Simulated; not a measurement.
**MgO (P6_3mc): short molecular-dynamics run, by script**

A script is to give a short molecular-dynamics run; the system is MgO (P6_3mc).

Computed with an electronic-structure code through its Python package. Level of theory: DFT PBEsol, plane waves, PAW.

**1. The system**

It takes space group P6_3mc (No. 186, hexagonal). Conventional cell: a = 3.308 Å, b = 3.308 Å, c = 4.983 Å, α = 90.00°, β = 90.00°, γ = 120.00°. Mg (site symmetry 3m) has 4 O at 1.97 to 1.99 Å as nearest neighbours. O (site symmetry 3m) is surrounded by 4 Mg at 1.97 to 1.99 Å.

The script reads mgo.extxyz:

```xyz
4
Lattice="3.30778699 0.0 0.0 -1.65389349 2.86462756 0.0 0.0 0.0 4.98288167" Properties=species:S:1:pos:R:3 pbc="T T T"
Mg   -0.00000002    1.90975172    0.01076173
Mg    1.65389351    0.95487584    2.50220256
O    -0.00000002    1.90975172    2.00531219
O     1.65389351    0.95487584    4.49675303
```

**2. The script**

File md.py:

```python
"""Born-Oppenheimer dynamics of MgO."""

import warnings

import dft as az
from ase import Atoms
from ase.neighborlist import neighbor_list
import numpy as np

warnings.simplefilter("ignore", az.DeckWarning)

xtal = az.Crystal.from_extxyz("mgo.extxyz")

# a small cell and a short run: a test of the set-up, no statistics
model = (
    xtal.supercell(2, 1, 1).calculation()
    .kpoints(2)
    .occupations("fixed")
    .functional("pbesol")
    .md("nvt_nose_hoover", timestep=1.0, steps=25, temperature=800, thermostat_time=20, initial_velocities="maxwell_boltzmann", seed=805)
)
steps = []


def collect(event):
    if event["event"] == "md_step":
        steps.append(event["data"])


res = model.session().plan().execute(on_event=collect)
data = res.report

print(" step   t (fs)     E_pot (eV)   E_kin (eV)    T (K)")
for s in steps[::1]:
    print(f"{s['step']:5d} {s['time_fs']:8.1f} {s['lagrangian_ev']:14.4f} {s['e_kin_ev']:12.4f} {s['temperature_k']:8.1f}")

temperature = np.array([s["temperature_k"] for s in steps])
print(f"mean temperature of the second half {temperature[len(steps) // 2 :].mean():.1f} K")

track = np.array([s["positions_ang"] for s in steps])
names = np.array([site.symbol for site in res.lattice.sites])
for name in sorted(set(names)):
    msd = ((track[:, names == name] - track[0, names == name]) ** 2).sum(axis=2).mean(axis=1)
    print(f"mean square displacement of {name} (A^2):", np.round(msd[:: max(len(msd) // 6, 1)], 4))

symbols = [site.symbol for site in res.lattice.sites]
pairs = np.concatenate([neighbor_list("d", Atoms(symbols, positions=s["positions_ang"], cell=res.lattice.cell_ang, pbc=True), 4.5) for s in steps[len(steps) // 2 :]])
counts, edges = np.histogram(pairs, bins=np.arange(0.5, 4.51, 0.25))
for low, count in zip(edges, counts / (len(symbols) * len(steps[len(steps) // 2 :]))):
    print(f"{low:4.2f}-{low + 0.25:4.2f} A  {count:6.2f} neighbours an atom")

print("last positions (A) and velocities (A/fs)")
for site, xyz, vel in zip(res.lattice.sites, steps[-1]["positions_ang"], steps[-1]["velocities_ang_fs"]):
    print(f"{site.symbol:2s}", " ".join(f"{v:8.4f}" for v in xyz), " ", " ".join(f"{v:9.5f}" for v in vel))
```

**3. The input behind the calls**

The package turns the script's settings into the engine's input:

```yaml
crystal:
  lattice:
    - [3.30778699, 0.0, 0.0]
    - [-1.65389349, 2.86462756, 0.0]
    - [0.0, 0.0, 4.98288167]
  atoms:
    - { symbol: Mg, position: [0.3333333286065085, 0.6666666713211402, 0.002159740229191515] }
    - { symbol: Mg, position: [0.6666666683703223, 0.33333332867885973, 0.5021597392257561] }
    - { symbol: O, position: [0.3333333286065085, 0.6666666713211402, 0.40244025903187863] }
    - { symbol: O, position: [0.6666666683703223, 0.33333332867885973, 0.902440260035314] }
  supercell: [2, 1, 1]
kpoints:
  mp_grid:
    grid: [2, 2, 2]
hamiltonian:
  xc: pbesol
scf:
  occupations:
    method: fixed
md:
  timestep: 1.0
  n_steps: 25
  ensemble: nvt_nose_hoover
  temperature: 800.0
  nose_hoover:
    tau: 20.0
  initial_velocities: maxwell_boltzmann
  seed: 805
```

**4. Running it**

Launch:

```sh
$ python md.py
```

Standard output:

```text
 step   t (fs)     E_pot (eV)   E_kin (eV)    T (K)
    0      0.0     -9902.2874       0.7239    800.0
    1      1.0     -9902.2825       0.7189    794.5
    2      2.0     -9902.2659       0.7024    776.3
    3      3.0     -9902.2378       0.6744    745.3
    4      4.0     -9902.1984       0.6354    702.3
    5      5.0     -9902.1488       0.5867    648.4
    6      6.0     -9902.0906       0.5298    585.6
    7      7.0     -9902.0260       0.4671    516.3
    8      8.0     -9901.9577       0.4014    443.6
    9      9.0     -9901.8889       0.3356    370.9
   10     10.0     -9901.8229       0.2731    301.8
   11     11.0     -9901.7632       0.2170    239.8
   12     12.0     -9901.7129       0.1703    188.2
   13     13.0     -9901.6745       0.1355    149.7
   14     14.0     -9901.6498       0.1142    126.2
   15     15.0     -9901.6395       0.1075    118.8
   16     16.0     -9901.6436       0.1156    127.8
   17     17.0     -9901.6608       0.1381    152.7
   18     18.0     -9901.6894       0.1739    192.2
   19     19.0     -9901.7267       0.2213    244.6
   20     20.0     -9901.7701       0.2782    307.5
   21     21.0     -9901.8166       0.3422    378.2
   22     22.0     -9901.8633       0.4105    453.7
   23     23.0     -9901.9075       0.4800    530.5
   24     24.0     -9901.9470       0.5477    605.3
   25     25.0     -9901.9799       0.6105    674.7
mean temperature of the second half 312.5 K
mean square displacement of Mg (A^2): [0.     0.0008 0.003  0.0054 0.0072 0.0079 0.008 ]
mean square displacement of O (A^2): [0.     0.0021 0.0072 0.0124 0.0148 0.0137 0.011 ]
0.50-0.75 A    0.00 neighbours an atom
0.75-1.00 A    0.00 neighbours an atom
1.00-1.25 A    0.00 neighbours an atom
1.25-1.50 A    0.00 neighbours an atom
1.50-1.75 A    0.00 neighbours an atom
1.75-2.00 A    2.48 neighbours an atom
2.00-2.25 A    1.52 neighbours an atom
2.25-2.50 A    0.00 neighbours an atom
2.50-2.75 A    0.00 neighbours an atom
2.75-3.00 A    0.12 neighbours an atom
3.00-3.25 A    7.02 neighbours an atom
3.25-3.50 A    5.87 neighbours an atom
3.50-3.75 A    1.21 neighbours an atom
3.75-4.00 A    7.44 neighbours an atom
4.00-4.25 A    0.35 neighbours an atom
4.25-4.50 A    3.94 neighbours an atom
last positions (A) and velocities (A/fs)
Mg   0.0479   1.9492   0.0096    -0.00716   0.00736  -0.00554
Mg   1.5580   0.9666   2.4831    -0.00314   0.00139  -0.00152
O    0.0255   1.9999   1.8936    -0.00415   0.00027   0.00891
O    1.6002   0.9535   4.3931     0.01539  -0.00696  -0.00504
Mg   3.3566   1.9090   0.1160     0.00135  -0.00077  -0.00310
Mg   4.9551   0.8966   2.5440     0.00136  -0.00144   0.00017
O    3.3018   1.8475   2.0326     0.00093  -0.00143   0.00737
O    5.0046   0.9402   4.4922    -0.00064  -0.00180   0.00394
```

Wall time 23 s (1 thread of Arm Neoverse V2, shared host); peak memory 0.33 GiB.

**5. What the script built**

The run starts from these 8 atoms:

```xyz
8
Lattice="6.616 0.000 0.000 -1.654 2.865 0.000 0.000 0.000 4.983" Properties=species:S:1:pos:R:3 pbc="T T T"
Mg    0.000    1.910    0.011
Mg    1.654    0.955    2.502
O     0.000    1.910    2.005
O     1.654    0.955    4.497
Mg    3.308    1.910    0.011
Mg    4.962    0.955    2.502
O     3.308    1.910    2.005
O     4.962    0.955    4.497
```

Lines on the test bed's own set-up are left out of the output.

**6. Size and end state of the run**

From the engine's report, whether the script printed it or not:

```
                                                                  item        value
                                                     SCF cycles in all          108
                                                       k-points solved            8
                                                           plane waves         1845
                                                                 bands           40
                                                     valence electrons           64
                                                      free energy (eV)  -9901.97986
                                                      Fermi level (eV)        4.894
lowest empty less highest filled level on the mesh, by band count (eV)        3.368
```

**7. The trajectory**

Step by step:

```
time (fs)  T (K)  change of potential energy (meV/atom)  change of conserved energy (meV/atom)  mean square move (Å²)
      0.0    800                                    0.0                                   0.00                 0.0000
      1.0    795                                    0.6                                   0.00                 0.0001
      2.0    776                                    2.7                                  -0.01                 0.0004
      3.0    745                                    6.2                                   0.00                 0.0008
      4.0    702                                   11.1                                   0.00                 0.0015
      5.0    648                                   17.3                                   0.01                 0.0022
      6.0    586                                   24.6                                   0.03                 0.0031
      7.0    516                                   32.7                                   0.05                 0.0041
      8.0    444                                   41.2                                   0.07                 0.0051
      9.0    371                                   49.8                                   0.10                 0.0061
     10.0    302                                   58.1                                   0.13                 0.0071
     11.0    240                                   65.5                                   0.15                 0.0081
     12.0    188                                   71.8                                   0.17                 0.0089
     13.0    150                                   76.6                                   0.19                 0.0096
     14.0    126                                   79.7                                   0.19                 0.0102
     15.0    119                                   81.0                                   0.19                 0.0107
     16.0    128                                   80.5                                   0.18                 0.0110
     17.0    153                                   78.3                                   0.16                 0.0111
     18.0    192                                   74.7                                   0.14                 0.0111
     19.0    245                                   70.1                                   0.12                 0.0110
     20.0    308                                   64.7                                   0.10                 0.0108
     21.0    378                                   58.8                                   0.08                 0.0105
     22.0    454                                   53.0                                   0.07                 0.0102
     23.0    531                                   47.5                                   0.06                 0.0098
     24.0    605                                   42.5                                   0.05                 0.0095
     25.0    675                                   38.4                                   0.05                 0.0092
```

Positions (Å) and forces (eV/Å) at 25.0 fs:

```xyz
8
Lattice="6.616 0.000 0.000 -1.654 2.865 0.000 0.000 0.000 4.983" Properties=species:S:1:pos:R:3:forces:R:3 pbc="T T T"
Mg    0.048    1.949    0.010   -0.445   -0.036   -0.870
Mg    1.558    0.967    2.483    0.633    0.257   -0.221
O     0.026    2.000    1.894   -0.730   -0.732    1.022
O     1.600    0.954    4.393    0.680    0.239    0.966
Mg    3.357    1.909    0.116   -0.277   -0.236   -1.266
Mg    4.955    0.897    2.544    0.206    0.273   -0.283
O     3.302    1.847    2.033    0.144    0.284    0.186
O     5.005    0.940    4.492   -0.210   -0.049    0.466
```

**8. Outcome**

| quantity | value |
| --- | --- |
| free energy | -9901.9799 eV (of the supercell) |
| length of the run | 25 steps, 25 fs |
| mean temperature, second half | 312 K |
| farthest move | 0.17 Å |
| largest change of the conserved energy | 0.19 meV/atom |

The temperature swings between 119 and 800 K, with a mean of 312 K in the second half; from a start near a minimum about half of the kinetic energy passes into potential energy. The conserved energy stays within 0.19 meV/atom, so the time step holds. A run of 25 fs is far too short for averages. Energy and stress may still move on a finer k-point mesh. This cell is a computed structure, which may not be the phase found in nature. A small cell, a coarse mesh and a very short run: it shows the set-up and gives no equilibrium averages.
